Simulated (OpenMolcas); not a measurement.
# Au⁶⁺ among point charges: CASSCF and CASPT2 levels and susceptibility, part 2 of 2

How does a field of 6 point charges split the states of Au⁶⁺, and what χT follows?

OpenMolcas 26.06; ANO-RCC-VDZP, DKH2, active space 5 electrons in 5 orbitals (5d), orbitals: per spin and parity. Surroundings: 6 point charges of -1.5 e arranged as a trigonal antiprism (D3d), 2.04 Å from the ion, with a polar angle of 60.8° against the regular 54.74°.

## Step 7: CASPT2: IPEA 0.25, imaginary shift 0.1 (closed shells correlated: 5s 5p)

a.inp reads:

```
>>> COPY JOB001 $Project.JobIph
&CASPT2
Multistate=1 1
Frozen=14 16
IPEA=0.25
Imaginary=0.1
MaxIter=60
WThr=0.0 0.3 0.05
PrWF=0.5
NoMix
>>> COPY JOB002 $Project.JobIph
&CASPT2
Multistate=24 1 2 3 4 5 6 7 8 9 10 11 12 13 14 15 16 17 18 19 20 21 22
23 24
NoMult
Frozen=14 16
IPEA=0.25
Imaginary=0.1
MaxIter=60
WThr=0.0 0.3 0.05
PrWF=0.5
NoMix
>>> COPY JOB003 $Project.JobIph
&CASPT2
Multistate=75 1 2 3 4 5 6 7 8 9 10 11 12 13 14 15 16 17 18 19 20 21 22
23 24 25 26 27 28 29 30 31 32 33 34 35 36 37 38 39 40 41 42 43 44 45 46
47 48 49 50 51 52 53 54 55 56 57 58 59 60 61 62 63 64 65 66 67 68 69 70
71 72 73 74 75
NoMult
Frozen=14 16
IPEA=0.25
Imaginary=0.1
MaxIter=60
WThr=0.0 0.3 0.05
PrWF=0.5
NoMix
```

Standard output:

```text
Orbital specifications:
      -----------------------

      Symmetry species                           1   2
                                                ag  au
      Frozen orbitals                           14  16
      Inactive orbitals                          1   3
      Active orbitals                            5   0
      Secondary orbitals                         7  13
      Deleted orbitals                           0   0
      Number of basis functions                 27  32
Type of calculation                        SS-CASPT2
      Fock operator                              state-specific
      IPEA shift                                 0.25
      Real shift                                 0.00
      Imaginary shift                            0.10
      The input orbitals will be transformed to quasi-canonical
Reference energy:      -18998.9521602948
      E2 (Non-variational):      -0.1462873647
      Shift correction:          -0.0000507904
      E2 (Variational):          -0.1463381551
      Total energy:          -18999.0984984499
      Residual norm:              0.0000005564
      Reference weight:           0.97409
      Contributions to the CASPT2 correlation energy
      Active & Virtual Only:         -0.0314692954
      One Inactive Excited:          -0.0776984390
      Two Inactive Excited:          -0.0371196303
::    CASPT2 Root  1     Total energy: -18999.09849845
Orbital specifications:
      -----------------------

      Symmetry species                           1   2
                                                ag  au
      Frozen orbitals                           14  16
      Inactive orbitals                          1   3
      Active orbitals                            5   0
      Secondary orbitals                         7  13
      Deleted orbitals                           0   0
      Number of basis functions                 27  32
Type of calculation                        SS-CASPT2
      Fock operator                              state-specific
      IPEA shift                                 0.25
      Real shift                                 0.00
      Imaginary shift                            0.10
      The input orbitals will be transformed to quasi-canonical
Reference energy:      -18998.8159122283
      E2 (Non-variational):      -0.1538437560
      Shift correction:          -0.0000572948
      E2 (Variational):          -0.1539010507
      Total energy:          -18998.9698132791
      Residual norm:              0.0000002440
      Reference weight:           0.97246
      Contributions to the CASPT2 correlation energy
      Active & Virtual Only:         -0.0346285786
      One Inactive Excited:          -0.0805433868
      Two Inactive Excited:          -0.0386717906
Reference energy:      -18998.8159122189
      E2 (Non-variational):      -0.1538810270
      Shift correction:          -0.0000570377
      E2 (Variational):          -0.1539380647
      Total energy:          -18998.9698502836
      Residual norm:              0.0000002446
      Reference weight:           0.97246
      Contributions to the CASPT2 correlation energy
      Active & Virtual Only:         -0.0346088297
      One Inactive Excited:          -0.0805973529
      Two Inactive Excited:          -0.0386748444
::    CASPT2 Root  1     Total energy: -18998.96981328
::    CASPT2 Root  2     Total energy: -18998.96985028
::    CASPT2 Root  3     Total energy: -18998.96952657
::    CASPT2 Root  4     Total energy: -18998.96269517
::    CASPT2 Root  5     Total energy: -18998.96284489
::    CASPT2 Root  6     Total energy: -18998.96261310
::    CASPT2 Root  7     Total energy: -18998.96045468
::    CASPT2 Root  8     Total energy: -18998.96047296
::    CASPT2 Root  9     Total energy: -18998.95970254
::    CASPT2 Root 10     Total energy: -18998.94314091
::    CASPT2 Root 11     Total energy: -18998.94298425
::    CASPT2 Root 12     Total energy: -18998.93811035
::    CASPT2 Root 13     Total energy: -18998.93825742
::    CASPT2 Root 14     Total energy: -18998.93610721
::    CASPT2 Root 15     Total energy: -18998.93180585
::    CASPT2 Root 16     Total energy: -18998.92242717
::    CASPT2 Root 17     Total energy: -18998.92246028
::    CASPT2 Root 18     Total energy: -18998.87276595
::    CASPT2 Root 19     Total energy: -18998.86844651
::    CASPT2 Root 20     Total energy: -18998.86823255
::    CASPT2 Root 21     Total energy: -18998.86822980
::    CASPT2 Root 22     Total energy: -18998.86514982
::    CASPT2 Root 23     Total energy: -18998.85840583
::    CASPT2 Root 24     Total energy: -18998.85838519
Orbital specifications:
      -----------------------

      Symmetry species                           1   2
                                                ag  au
      Frozen orbitals                           14  16
      Inactive orbitals                          1   3
      Active orbitals                            5   0
      Secondary orbitals                         7  13
      Deleted orbitals                           0   0
      Number of basis functions                 27  32
Type of calculation                        SS-CASPT2
      Fock operator                              state-specific
      IPEA shift                                 0.25
      Real shift                                 0.00
      Imaginary shift                            0.10
      The input orbitals will be transformed to quasi-canonical
Reference energy:      -18998.7551172650
      E2 (Non-variational):      -0.1533341987
      Shift correction:          -0.0000538530
      E2 (Variational):          -0.1533880517
      Total energy:          -18998.9085053166
      Residual norm:              0.0000001330
      Reference weight:           0.97292
      Contributions to the CASPT2 correlation energy
      Active & Virtual Only:         -0.0327729294
      One Inactive Excited:          -0.0851249058
      Two Inactive Excited:          -0.0354363635
Reference energy:      -18998.7544956151
      E2 (Non-variational):      -0.1535479129
      Shift correction:          -0.0000549652
      E2 (Variational):          -0.1536028781
      Total energy:          -18998.9080984931
      Residual norm:              0.0000001360
      Reference weight:           0.97276
      Contributions to the CASPT2 correlation energy
      Active & Virtual Only:         -0.0329630574
      One Inactive Excited:          -0.0851978317
      Two Inactive Excited:          -0.0353870239
::    CASPT2 Root  1     Total energy: -18998.90850532
::    CASPT2 Root  2     Total energy: -18998.90809849
::    CASPT2 Root  3     Total energy: -18998.90797569
::    CASPT2 Root  4     Total energy: -18998.90359357
::    CASPT2 Root  5     Total energy: -18998.90256558
::    CASPT2 Root  6     Total energy: -18998.90247424
::    CASPT2 Root  7     Total energy: -18998.90049488
::    CASPT2 Root  8     Total energy: -18998.90067476
::    CASPT2 Root  9     Total energy: -18998.90063619
::    CASPT2 Root 10     Total energy: -18998.89860302
::    CASPT2 Root 11     Total energy: -18998.89767884
::    CASPT2 Root 12     Total energy: -18998.89771058
::    CASPT2 Root 13     Total energy: -18998.89579338
::    CASPT2 Root 14     Total energy: -18998.88928751
::    CASPT2 Root 15     Total energy: -18998.88776943
::    CASPT2 Root 16     Total energy: -18998.88778045
::    CASPT2 Root 17     Total energy: -18998.88396286
::    CASPT2 Root 18     Total energy: -18998.88396376
::    CASPT2 Root 19     Total energy: -18998.87787330
::    CASPT2 Root 20     Total energy: -18998.87263552
::    CASPT2 Root 21     Total energy: -18998.87263256
::    CASPT2 Root 22     Total energy: -18998.87056835
::    CASPT2 Root 23     Total energy: -18998.87186373
::    CASPT2 Root 24     Total energy: -18998.86876117
::    CASPT2 Root 25     Total energy: -18998.86877557
::    CASPT2 Root 26     Total energy: -18998.86200200
::    CASPT2 Root 27     Total energy: -18998.86279081
::    CASPT2 Root 28     Total energy: -18998.86277375
::    CASPT2 Root 29     Total energy: -18998.86053151
::    CASPT2 Root 30     Total energy: -18998.86042285
```

This run took 8.3 s in all on 1 thread, shared host.

SS-CASPT2: lowest energy less the reference's lowest, -0.1463 hartree; reference weights 0.967 to 0.974.

States without spin-orbit coupling:

```
state  degeneracy  E (cm-1)  free-ion L (%)
  6A1           1         0         S (100)
   4E           2     28239          G (79)
  4A2           1     28306          G (81)
   4E           2     29789          G (96)
  4A1           1     29823          G (97)
   4E           2     30295          G (98)
  4A1           1     30462         G (100)
   4E           2     34114          D (46)
   4E           2     35185          D (89)
  4A1           1     35641          D (96)
  4A2           1     36585          P (82)
   4E           2     38640          D (51)
  2A1           1     41699          I (73)
   2E           2     41801          I (73)
  2A2           1     42777          I (85)
   2E           2     43012          I (87)
   2E           2     43422          I (90)
  2A2           1     43457          I (90)
  2A1           1     43872          I (93)
   2E           2     44071          I (97)
  2A1           1     44489          I (99)
  2A1           1     45916          D (49)
   2E           2     46248          D (51)
   2E           2     47085          D (68)
```

With spin-orbit coupling:

```json
{"E (cm-1)": "0", "Degeneracy": "2", "Label": "E1/2", "2S+1": "6", "g": "1.56 5.44 5.44"}
{"E (cm-1)": "280", "Degeneracy": "2", "Label": "E3/2", "2S+1": "6", "g": "0.00 0.00 5.64"}
{"E (cm-1)": "570", "Degeneracy": "2", "Label": "E1/2", "2S+1": "6", "g": "0.16 0.16 9.15"}
{"E (cm-1)": "18010", "Degeneracy": "2", "Label": "E1/2", "2S+1": "4", "g": "0.27 3.06 3.06"}
{"E (cm-1)": "20290", "Degeneracy": "2", "Label": "E3/2", "2S+1": "4", "g": "0.00 0.00 2.81"}
{"E (cm-1)": "22080", "Degeneracy": "2", "Label": "E1/2", "2S+1": "4", "g": "0.08 0.08 4.43"}
{"E (cm-1)": "26950", "Degeneracy": "2", "Label": "E1/2", "2S+1": "4", "g": "1.18 3.73 3.73"}
{"E (cm-1)": "27950", "Degeneracy": "2", "Label": "E3/2", "2S+1": "4", "g": "0.00 0.00 2.92"}
{"E (cm-1)": "28750", "Degeneracy": "2", "Label": "E1/2", "2S+1": "4", "g": "2.53 3.26 3.26"}
{"E (cm-1)": "28920", "Degeneracy": "2", "Label": "E1/2", "2S+1": "4", "g": "1.26 1.26 3.82"}
{"E (cm-1)": "29730", "Degeneracy": "2", "Label": "E3/2", "2S+1": "4", "g": "0.00 0.00 5.96"}
{"E (cm-1)": "29950", "Degeneracy": "2", "Label": "E1/2", "2S+1": "4", "g": "0.22 0.22 5.05"}
{"E (cm-1)": "30550", "Degeneracy": "2", "Label": "E1/2", "2S+1": "4", "g": "2.81 2.81 3.07"}
{"E (cm-1)": "30840", "Degeneracy": "2", "Label": "E3/2", "2S+1": "4", "g": "0.00 0.00 4.53"}
{"E (cm-1)": "31050", "Degeneracy": "2", "Label": "E1/2", "2S+1": "4", "g": "1.92 1.92 5.08"}
{"E (cm-1)": "31270", "Degeneracy": "2", "Label": "E1/2", "2S+1": "4", "g": "1.69 3.32 3.32"}
{"E (cm-1)": "31540", "Degeneracy": "2", "Label": "E3/2", "2S+1": "4", "g": "0.00 0.00 2.98"}
{"E (cm-1)": "31670", "Degeneracy": "2", "Label": "E1/2", "2S+1": "4", "g": "1.72 1.72 8.01"}
{"E (cm-1)": "32150", "Degeneracy": "2", "Label": "E1/2", "2S+1": "4", "g": "2.23 3.25 3.25"}
{"E (cm-1)": "32530", "Degeneracy": "2", "Label": "E1/2", "2S+1": "4", "g": "0.16 0.16 3.37"}
{"E (cm-1)": "32750", "Degeneracy": "2", "Label": "E3/2", "2S+1": "4", "g": "0.00 0.00 4.99"}
{"E (cm-1)": "33420", "Degeneracy": "2", "Label": "E1/2", "2S+1": "4", "g": "2.08 2.91 2.91"}
{"E (cm-1)": "33850", "Degeneracy": "2", "Label": "E3/2", "2S+1": "4", "g": "0.00 0.00 2.27"}
{"E (cm-1)": "33970", "Degeneracy": "2", "Label": "E1/2", "2S+1": "4", "g": "1.63 1.63 4.46"}
```

Powder χT (cm³ K/mol): 1.95 at 2 K, 1.97 at 5 K, 2.02 at 10 K, 2.11 at 20 K, 2.39 at 50 K, 2.80 at 100 K, 3.11 at 150 K, 3.32 at 200 K, 3.45 at 250 K, 3.55 at 300 K.

## Step 8: The methods side by side

A. CASSCF
B. SS-CASPT2, IPEA 0.25, imaginary shift 0.1 (closed shells correlated: 5s 5p)

```
method  ground state  first gap with spin-orbit (cm-1)  χT at 300 K
     A           6A1                             241.7         3.69
     B           6A1                             275.4         3.55
```

## Step 9: Summary of results

This closing draws on all 2 parts.

| quantity | value |
| --- | --- |
| method | SS-CASPT2, IPEA 0.25, imaginary shift 0.1 (closed shells correlated: 5s 5p) |
| spin-free ground state | 6A1, 1-fold in its orbital part |
| lowest level | 2-fold E1/2, g = 1.56, 5.44, 5.44 |
| next level | 275.4 cm⁻¹ |
| χT at 300 K | 3.55 cm³ K/mol |
| effective moment at 300 K | 5.33 μB |

Cost by method:

```
                                              method  time of its own steps  time with the reference
                                           A. CASSCF                   30 s                     30 s
B. SS-CASPT2, IPEA 0.25, imaginary shift 0.1, +5s 5p                  8.3 s                     38 s
```

Times are of one thread on a shared host.

In words: The spin-free ground state (6A1) comes to 100 % from free-ion S terms and keeps the highest spin of the shell. χT at 300 K is 3.55, against 4.39 cm³ K/mol for the spin alone, so spin-orbit coupling lowers it. An active space of the d shell alone favours high spin; real ions in strong fields can be low spin. CASPT2 does not keep the components of a term degenerate, and the means are used. The field of point charges can differ much from that of real complexes. With metal d orbitals alone active, the gaps between spin states are rough; where two lie within a few thousand cm-1, their order is open. This is an electrostatic model: the charges have no orbitals.
